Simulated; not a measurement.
# CH₃ClOSi: inputs that go wrong

3 inputs were typed for CH₃ClOSi. Each is run as it stands; the log then has to tell whether the result can be used.

The runs use an electronic-structure code, Gaussian basis; the settings change from run to run.

## (1) The relaxed structure

An earlier PBE0-D4 in a triple-zeta def2 set relaxation fixed the geometry.

SMILES `ClC1O[SiH2]1`, 7 atoms, charge 0, spin multiplicity 1.

Atoms are counted from 1 here; the program's logs count them from 0.

Bond lengths: Cl1–C2 1.764 Å, C2–O3 1.432 Å, C2–Si4 1.810 Å, C2–H5 1.086 Å, O3–Si4 1.675 Å, Si4–H6 1.475 Å, Si4–H7 1.478 Å. Angles: Cl1–C2–O3 114.3°, Cl1–C2–Si4 121.7°, Cl1–C2–H5 109.2°, O3–C2–Si4 60.9°, O3–C2–H5 113.6°, Si4–C2–H5 126.2°, C2–O3–Si4 70.8°, C2–Si4–O3 48.3°, C2–Si4–H6 120.2°, C2–Si4–H7 123.0°, O3–Si4–H6 116.9°, O3–Si4–H7 116.0°, H6–Si4–H7 114.6°.

## (2) Try 1

in.yaml

```yaml
crystal:
  periodic: [false, false, false]
  atoms:
    - {symbol: Cl, position_ang: [-0.625026, -1.793921, 1.472109]}
    - {symbol: C, position_ang: [0.805510, -0.692759, 0.417931]}
    - {symbol: O, position_ang: [0.083710, -0.942282, -1.001026]}
    - {symbol: Si, position_ang: [-0.030008, 0.761184, -0.393816]}
    - {symbol: H, position_ang: [1.745423, -0.848204, 0.661878]}
    - {symbol: H, position_ang: [-1.723756, 1.281662, -0.270425]}
    - {symbol: H, position_ang: [0.747961, 1.948049, -0.976443]}
basis:
  gaussian: {orbitals: cc-pVTZ-DK}
hamiltonian: {xc: {name: LC-wPBE}}
scf: {lower_state_search: light}
relax: {f_tol: 0.001, max_steps: 1}
```

Started as:

```bash
$ dft run in.yaml --threads 2 --pin off --events-out ev --progress --plain --max-ram 4352MiB
```

What it wrote:

```text
Functional definition: LC-wPBE
  name "LC-wPBE"
  cite "Vydrov & Scuseria, J. Chem. Phys. 125, 234109 (2006) doi:10.1063/1.2409292"
  cite "Heyd & Scuseria, J. Chem. Phys. 120, 7274 (2004) doi:10.1063/1.1668634"
  cite "Ernzerhof & Perdew, J. Chem. Phys. 109, 3313 (1998) doi:10.1063/1.476928"
  cite "Perdew, Burke & Ernzerhof, Phys. Rev. Lett. 77, 3865 (1996) doi:10.1103/PhysRevLett.77.3865"
  parent pbe
  parameter omega = 0.4/bohr
  exchange = pbe_x_sr(omega) + exact_x_lr(omega)
  correlation = pbe_c
1059 factors; their error is unknown
385 factors; integrals over basis functions are off by at most 3.6e-6 eV
mean field evaluation 1: about -23576.8860 eV, gradient 4.6e1 eV
mean field evaluation 2: about -23571.7801 eV, gradient 7.3e1 eV
mean field evaluation 4: about -23580.9533 eV, gradient 1.7e0 eV
mean field evaluation 8: about -23580.9654 eV, gradient 7.1e-2 eV
mean field evaluation 16: about -23580.9168 eV, gradient 1.4e-4 eV
mean field -23580.91684882 eV, -866.5827104748 hartree, gradient 9.6e-6 eV, S^2 0.000000; 0 other end points of the search recorded, 0 dependent functions left out
the calculation of the forces begins
reference -23580.91684883 eV, -866.5827104750 hartree; 24, 24 occupied and 146, 146 virtual orbitals, 1059 factors
relax step   1: F+E_penalty+E_count = -23580.91684882 eV  Δ(F+E_penalty+E_count) = +0.000e0 eV  max|allowed force component| = 1.045e1 eV/Å  Δτ_max = 0.0000 Å  (33 SCF iters, accepted)
Error: geometry relaxation did not converge after 1 steps: max|allowed force component| = 1.05e1 eV/Å (threshold 1.0e-3). Raise `relax.max_steps` over both its present limit and 1, loosen `relax.f_tol`, or start from a geometry closer to equilibrium. Where this run's directory can be resumed (`checkpoint.write`), a resume goes on for up to `relax.max_steps` more
```

Run time: 2.9 s. Hardware: 2 threads of AMD EPYC 7B13, shared host; peak memory 0.29 GiB.

**Diagnosis.** It stopped unconverged. The relaxation is allowed too few steps for its threshold. The start was also shaken off the relaxed geometry, so there is far to go. Its coordinates are also moved off the relaxed structure. To mend it, raise relax.max_steps.

## (3) Try 2

in.yaml

```yaml
crystal:
  periodic: [false, false, false]
  atoms:
    - {symbol: Cl, position_ang: [-1.341933, -3.858494, 2.910540]}
    - {symbol: C, position_ang: [0.927531, -1.564753, 0.847236]}
    - {symbol: O, position_ang: [0.180202, -1.645602, -2.408221]}
    - {symbol: Si, position_ang: [-0.348207, 1.730020, -0.459906]}
    - {symbol: H, position_ang: [3.199574, -1.905693, 1.475833]}
    - {symbol: H, position_ang: [-3.402312, 2.625146, -0.588593]}
    - {symbol: H, position_ang: [1.628760, 4.363664, -1.805074]}
basis:
  gaussian: {orbitals: x2c-TZVPPall}
hamiltonian: {xc: {name: wB97M-V}}
accuracy: high
```

The command is unchanged.

What it wrote:

```text
Functional definition: wB97M-V
  name "wB97M-V"
  cite "Mardirossian & Head-Gordon, J. Chem. Phys. 144, 214110 (2016) doi:10.1063/1.4952647"
  cite "Becke, J. Chem. Phys. 107, 8554 (1997) doi:10.1063/1.475007"
  cite "Vydrov & Van Voorhis, J. Chem. Phys. 133, 244103 (2010) doi:10.1063/1.3521275"
  # Of w^i u^j: cxij and so on, Table III.
  parameter omega = 0.3/bohr
  parameter cx = 0.15
  parameter cx01 = 1.007
  parameter cx10 = 0.259
  parameter css00 = 0.443
  parameter css04 = -1.437
  parameter css10 = -4.535
  parameter css20 = -3.390
  parameter css43 = 4.278
  parameter cos00 = 1.000
  parameter cos10 = 1.358
  parameter cos20 = 2.924
  parameter cos21 = -8.812
  parameter cos60 = -1.390
  parameter cos61 = 9.142
  parameter b = 6.0
  parameter c = 0.01
  gx(w, u) = 1 - cx + cx01*u + cx10*w
  gss(w, u) = css00 + css04*u^4 + css10*w + css20*w^2 + css43*w^4*u^3
  gos(w, u) = cos00 + cos10*w + (cos20 + cos21*u)*w^2 + (cos60 + cos61*u)*w^6
  exchange = spin_sum(e_x_unif_sr(omega)*gx(b97_w, b97_u_x)) + cx*exact_x_sr(omega) + exact_x_lr(omega)
  correlation = spin_sum(e_c_pw_mod_same_spin*gss(b97_w, b97_u_same))
      + integral(e_c_pw_mod_opposite_spin*gos(b97_w_opposite, b97_u_opposite)) + vv10(b, c)
2515 factors; integrals over basis functions are off by at most 4.2e-8 eV
593 factors; integrals over basis functions are off by at most 2.2e-9 eV
mean field evaluation 1: about -23516.4450 eV, gradient 9.5e1 eV
mean field evaluation 2: about -22854.3497 eV, gradient 2.2e2 eV
mean field evaluation 4: about -23437.6592 eV, gradient 1.8e2 eV
mean field evaluation 8: about -23534.1702 eV, gradient 7.0e1 eV
mean field evaluation 16: about -23557.7738 eV, gradient 1.5e-1 eV
Error: SIGTERM received: run cancelled behind 31 evaluations of the mean field
```

Run time: 93 s. Hardware: 2 threads of AMD EPYC 7B13, shared host.

What is wrong: Time ran out. The geometry is stretched to more than twice its size. The shortest distance is 2.38 Å (C2–H5), against 1.09 Å in the relaxed molecule. Its coordinates are also moved off the relaxed structure. Fix: use the relaxed coordinates.

## (4) Try 3

in.yaml

```yaml
crystal:
  periodic: [false, false, false]
  atoms:
    - {symbol: Cl, position_ang: [-1.561272, -3.817530, 3.051604]}
    - {symbol: C, position_ang: [0.926978, -1.465520, 0.981705]}
    - {symbol: O, position_ang: [0.235601, -1.530361, -2.197082]}
    - {symbol: Si, position_ang: [-0.459102, 1.870238, -0.940221]}
    - {symbol: H, position_ang: [3.077349, -1.935329, 1.592468]}
    - {symbol: H, position_ang: [-3.590172, 2.580680, -0.750352]}
    - {symbol: H, position_ang: [1.422694, 4.205878, -1.854533]}
basis:
  gaussian: {orbitals: aug-pcseg-2}
total_charge: -1
magnetization: {spin_polarized: true, initial_magnetization: 1}
hamiltonian: {xc: {name: BLYP}}
accuracy: high
scf: {lower_state_search: light}
```

The command is unchanged.

What it wrote:

```text
Functional definition: BLYP
  name "BLYP"
  cite "Becke, Phys. Rev. A 38, 3098 (1988) doi:10.1103/PhysRevA.38.3098"
  cite "Lee, Yang & Parr, Phys. Rev. B 37, 785 (1988) doi:10.1103/PhysRevB.37.785"
  parameter beta = 0.0042
  parameter a = 0.04918
  parameter b = 0.132
  parameter c = 0.2533
  parameter d = 0.349
  exchange = b88_x(beta = beta)
  correlation = lyp_c(a = a, b = b, c = c, d = d)
4066 factors; integrals over basis functions are off by at most 1.1e-8 eV
mean field evaluation 1: about -23492.7948 eV, gradient 3.9e1 eV
mean field evaluation 2: about -22964.5767 eV, gradient 2.0e2 eV
mean field evaluation 4: about -23168.2354 eV, gradient 1.4e2 eV
mean field evaluation 8: about -23514.9128 eV, gradient 1.2e1 eV
mean field evaluation 16: about -23516.7526 eV, gradient 9.5e-2 eV
mean field evaluation 32: about -23471.2168 eV, gradient 7.5e1 eV
mean field evaluation 64: about -23501.1883 eV, gradient 3.5e1 eV
Error: SIGTERM received: run cancelled behind 74 evaluations of the mean field
```

Run time: 91 s. Hardware: 2 threads of AMD EPYC 7B13, shared host.

Diagnosis: The run hit its time limit. The geometry is stretched to more than twice its size. The shortest distance is 2.28 Å (C2–H5), against 1.09 Å in the relaxed molecule. It also asks for charge -1 and multiplicity 2, another species or state than the molecule above. Its coordinates are also moved off the relaxed structure. Fix: use the relaxed coordinates, and set charge and spin to those of the species named.

## (5) How the tries ended

| try | level | ended | cause | time |
| --- | --- | --- | --- | --- |
| 1 | LC-wPBE/cc-pVTZ-DK | not converged | the relaxation is allowed too few steps for its threshold | 2.9 s |
| 2 | wB97M-V/x2c-TZVPPall | timeout | the geometry is stretched to more than twice its size | 93 s |
| 3 | BLYP/aug-pcseg-2 | timeout | the geometry is stretched to more than twice its size | 91 s |

1 not converged, 2 timeout.
